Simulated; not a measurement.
# Hf2Cu (101): surface energy and levels

Aim: for Hf2Cu, cut the (101) surface, relax it and get its surface energy and levels.

Program: an electronic-structure code. Level of theory: DFT PBE, scalar-relativistic, plane waves, PAW. These are calculated values, not measurements.

3 further runs of the same task are left out: 1 that didn't finish, 2 set aside as unsound or not needed.

### 1 The system as given

The structure is tetragonal, space group I4/mmm (No. 139). Conventional cell: a = 3.181 Å, b = 3.181 Å, c = 11.187 Å, α = 90.00°, β = 90.00°, γ = 90.00°. Around Hf (site symmetry 4mm) lie 4 Cu at 2.85 Å and 8 Hf at 3.07 to 3.18 Å. Around Cu (site symmetry 4/mmm) lie 8 Hf at 2.85 Å and 4 Cu at 3.18 Å.

As a file:

```xyz
3
Lattice="-1.5907 1.5907 5.5935 1.5907 -1.5907 5.5935 1.5907 1.5907 -5.5935" Properties=species:S:1:pos:R:3 pbc="T T T"
Hf    0.0000    0.0000    3.8438
Hf    0.0000    0.0000    7.3432
Cu    0.0000    0.0000    0.0000
```

It is the result of an earlier relaxation at this level (volume 18.87 Å³/atom; gap on the mesh: none (metal)).

### 2 The bulk in the cell of the plane

input.yaml

```yaml
crystal:
  lattice:
    - [3.1814199356, 0.0, 0.0]
    - [-1.5907099678, 5.8152719913, 0.0]
    - [0.0, 0.8702458648, 3.0600825057]
  atoms:
    - { symbol: Hf, position: [0.6564071375, 0.3128142751, 0.3435928625] }
    - { symbol: Hf, position: [0.3435928625, 0.6871857249, 0.6564071375] }
    - { symbol: Cu, position: [0.0, 0.0, 0.0] }
basis:
  ecutwfc: 420
kpoints:
  mp_grid: { grid: [11, 6, 11] }
hamiltonian:
  xc: pbe
scf:
  occupations: { method: gaussian, width: 0.1 }
output:
  forces: true
  stress: true
  eigenvalues: true
```

On the command line:

```bash
> dft run input.yaml --threads 1 --pin off --max-ram 3072MiB --backend cpu --events-out ev --progress --plain --runs-dir out
```

The log of the run, shortened:

```text
[...]
SCF converged after 8 iterations
Free energy (F): -38068.381901 eV
[...]
E sigma→0 (E₀):  -38068.377029 eV
Entropy (-TS):   -0.009745 eV (-3.248 meV/atom)
Fermi energy:    19.201947 eV
[...]
--- Forces (eV/Å), atoms counted from 1 ---
  atom   1  Hf     0.00141563     0.00924387    -0.00410060
  atom   2  Hf    -0.00141563    -0.00924387     0.00410060
  atom   3  Cu     0.00000000     0.00000000    -0.00000000
[...]
--- Stress (GPa, compression-positive) ---
        0.001641       0.004568       0.049425
        0.004568       0.119252      -0.024321
        0.049425      -0.024321       0.005962
  P = ⅓ Tr σ = 0.0423 GPa (0.423 kbar)
--- Band table (eV; the first three rows and the last of 204) ---
[...]
```

Wall time 49 s (1 thread of an Arm CPU, shared host); peak memory 0.64 GiB.

### 3 Changing settings: ecutwfc 44.1 Ry, occupations.method tetrahedron_uncorrected, accuracy medium, width left out

input.yaml, as its differences from that of step 2:

```diff
@@ -10,3 +10,3 @@
 basis:
-  ecutwfc: 420
+  ecutwfc: "44.1 Ry"
 kpoints:
@@ -16,6 +16,7 @@
 scf:
-  occupations: { method: gaussian, width: 0.1 }
+  occupations: { method: tetrahedron_uncorrected }
 output:
   forces: true
+  eigenvalues: true
   stress: true
-  eigenvalues: true
+accuracy: medium
```

On the command line:

```bash
> dft run input.yaml --threads 1 --pin off --max-ram 3072MiB --backend cpu --events-out ev --progress --plain --runs-dir out
```

The log of the run, shortened:

```text
Warning: crystal.symmetry: narrowed to the stabiliser of the k-point mesh — unitary ops 16 → 4; excluded 12 operations that carry a point of the 11×6×11 mesh (shift [0, 0, 0]) off the mesh (the run samples exactly the mesh kpoints.mp_grid names, as under crystal.symmetry.detect: false, [...]
Warning: RAYON_NUM_THREADS=1 ignored (pool sized by the plan → 1); use --threads N
[...]
Pseudopotentials: kind: paw
Pseudopotential: Hf, paw, valence charge 26, recommended cutoff 420 eV (normal), Hf.paw
Pseudopotential: Cu, paw, valence charge 19, recommended cutoff 420 eV (normal), Cu.paw
Functional definition: PBE
[...]
Crystal: 3 atoms, lattice volume = 56.614 Å³
Basis set: ecut = 600.0110667240353 eV, 1883 PW (Γ), exchange–correlation on 54×100×54 points (8 copies of the dense FFT grid, shifted against one another)
Bands: 43, of which v1, the nominal top of the filled ones, is band 36 counted from 1 (35 counted from 0)
Symmetry: 4 space group operations
k-points: 204 of 726
[...]
SCF iter   1: F=—  HF=-38068.367246 eV  |F-HF|=—  |Δ(HF+E_count)|=         —  Δρ=5.27e-3  dr2=3.19e-2  ethr=1.77e-3  ⟨swp⟩=4.4  Hψ=26505  notcnv=0
[...]
SCF iter  10: F=-38068.363689 eV  HF=-38068.363689 eV  |F-HF|=5.81e-9  |Δ(HF+E_count)|=   2.42e-9  Δρ=4.18e-6  dr2=7.02e-9  ethr=1.41e-10  ⟨swp⟩=4.0  Hψ=29406  notcnv=0
[...]
SCF converged after 10 iterations
Free energy (F): -38068.363689 eV
[...]
E sigma→0 (E₀):  -38068.363689 eV
Entropy (-TS):   -0.000078 eV (-0.026 meV/atom)
Fermi energy:    19.205275 eV
[...]
--- Forces (eV/Å), atoms counted from 1 ---
  atom   1  Hf    -0.00071333     0.00111858     0.00042351
  atom   2  Hf     0.00071333    -0.00111858    -0.00042351
  atom   3  Cu     0.00000000     0.00000000     0.00000000
[...]
--- Stress (GPa, compression-positive) ---
        0.118012       0.011369       0.052134
        0.011369       0.025910       0.029517
        0.052134       0.029517       0.108672
  P = ⅓ Tr σ = 0.0842 GPa (0.842 kbar)
--- Band table (eV; the first three rows and the last of 204) ---
[...]
```

It took 96 s on 1 thread of an Arm CPU, shared host; peak memory 0.81 GiB.

| run | ending | energy change | pressure (GPa) | gap (eV) | force (eV/Å) | cycles | time |
| --- | --- | --- | --- | --- | --- | --- | --- |
| step 2 | converged | 0 | 0.0 | 0.00 | 0.01 | 8 | 49 s |
| variant | converged | +4.4 meV/atom (σ→0) | 0.1 | 0.00 | 0.00 | 10 | 96 s |

Changing the cutoff, smearing and accuracy level moves the energy by +4.4 meV/atom (σ→0 values). More than one kind of setting changed, and this run alone doesn't tell their shares apart. Cost: 10 SCF cycles against 8, 96 s against 49 s.

The bulk reference has the slab's in-plane cell, mesh and smearing. Its energy with the smearing taken to zero: -12689.4590 eV/atom.

### 4 The (101) slab

Planes are indexed in the bulk's conventional cell (I4/mmm (No. 139)), a = 3.181 Å, b = 3.181 Å, c = 11.187 Å, α = 90.00°, β = 90.00°, γ = 90.00°.

The slab is a (101) slab, 10.1 Å thick as cut, with 15 Å of vacuum; its outer planes are Hf (top) and Hf (bottom).

The slab as cut. Its planes from the bottom up:

```
plane  atoms per cell  height over the lowest (Å)
    1              Hf                        0.00
    2              Hf                        0.96
    3              Cu                        2.01
    4              Hf                        3.06
    5              Hf                        4.02
    6              Cu                        5.07
    7              Hf                        6.12
    8              Hf                        7.08
    9              Cu                        8.13
   10              Hf                        9.18
   11              Hf                       10.14
```

### 5 The slab as cut, atoms at the bulk's places

The cell repeats along c, and a dipole correction in the vacuum removes the field between the copies.

input.yaml

```yaml
crystal:
  lattice:
    - [3.1814199356, 0.0, 0.0]
    - [-1.5907099678, 5.8152719913, 0.0]
    - [0.0, 0.0, 25.1374850076]
  atoms:
    - { symbol: Hf, position: [0.6821161902, 0.3642323804, 0.2983592033] }
    - { symbol: Hf, position: [0.3927079854, 0.7854159707, 0.3364392853] }
    - { symbol: Cu, position: [0.0748241756, 0.1496483511, 0.3782661629] }
    - { symbol: Hf, position: [0.7569403658, 0.5138807315, 0.4200930404] }
    - { symbol: Hf, position: [0.4675321609, 0.9350643219, 0.4581731224] }
    - { symbol: Cu, position: [0.1496483511, 0.2992967022, 0.5] }
    - { symbol: Hf, position: [0.8317645413, 0.6635290826, 0.5418268776] }
    - { symbol: Hf, position: [0.5423563365, 0.084712673, 0.5799069596] }
    - { symbol: Cu, position: [0.2244725267, 0.4489450534, 0.6217338371] }
    - { symbol: Hf, position: [0.9065887169, 0.8131774338, 0.6635607147] }
    - { symbol: Hf, position: [0.6171805121, 0.2343610241, 0.7016407967] }
basis:
  ecutwfc: 420
kpoints:
  mp_grid: { grid: [11, 6, 1] }
hamiltonian:
  xc: pbe
scf:
  occupations: { method: gaussian, width: 0.1 }
output:
  forces: true
  stress: true
  eigenvalues: true
efield:
  axis: 3
  dipole_correction: true
  ramp_width: 0.04
```

On the command line:

```bash
> dft run input.yaml --threads 1 --pin off --max-ram 3072MiB --backend cpu --events-out ev --progress --plain --runs-dir out
```

The log of the run, shortened:

```text
Warning: crystal.symmetry: narrowed to the stabiliser of the k-point mesh — unitary ops 2 → 1; excluded 1 operation that carries a point of the 11×6×1 mesh (shift [0, 0, 0]) off the mesh (the run samples exactly the mesh kpoints.mp_grid names, as under crystal.symmetry.detect: false, and [...]
Warning: RAYON_NUM_THREADS=1 ignored (pool sized by the plan → 1); use --threads N
[...]
[... 4 set-up lines as earlier in the session ...]
[...]
Crystal: 11 atoms, lattice volume = 465.064 Å³
Basis set: ecut = 420 eV, 9099 PW (Γ), exchange–correlation on 48×90×360 points (8 copies of the dense FFT grid, shifted against one another)
Bands: 159, of which v1, the nominal top of the filled ones, is band 133 counted from 1 (132 counted from 0)
Symmetry: 1 space group operations
k-points: 34 of 66 (time reversal used)
[...]
SCF converged after 12 iterations
Free energy (F): -145643.262808 eV
[...]
E sigma→0 (E₀):  -145643.242242 eV
Entropy (-TS):   -0.041132 eV (-3.739 meV/atom)
Fermi energy:    7.113532 eV
Dipole field:    D = 0.000007 V/Å  (p = 0.000018 e·Å, saw-weighted, corrected)
Work function:   Φ+ = 3.5637 eV   Φ− = 3.5638 eV
Levels:          The Fermi level and band energies are counted from a zero that moves with the ramp; work functions are not
[...]
--- Forces (eV/Å), atoms counted from 1 ---
  atom   1  Hf    -0.00296212     0.02430962     0.69180804
  atom   2  Hf    -0.00067442    -0.17654290    -0.07759966
  atom   3  Cu     0.00010517     0.10207385    -0.23594478
  atom   4  Hf     0.00102859     0.04825182    -0.25238813
  atom   5  Hf    -0.00344033    -0.02181535    -0.09784886
  atom   6  Cu    -0.00000005     0.00000022     0.00000171
  atom   7  Hf     0.00344030     0.02181306     0.09785281
  atom   8  Hf    -0.00102852    -0.04824865     0.25238925
[...]
--- Stress (GPa, compression-positive) ---
       -1.655821      -0.003476       0.013098
       -0.003476      -2.236695       0.149000
        0.013098       0.149000      -1.278521
  P = ⅓ Tr σ = -1.7237 GPa (-17.237 kbar)
--- Band table (eV; the first three rows and the last of 34) ---
[...]
```

It took 14 min on 1 thread of an Arm CPU, shared host; peak memory 1.9 GiB.

From the log: work function 3.56 eV.

(Part 1 of 2 ends here.)
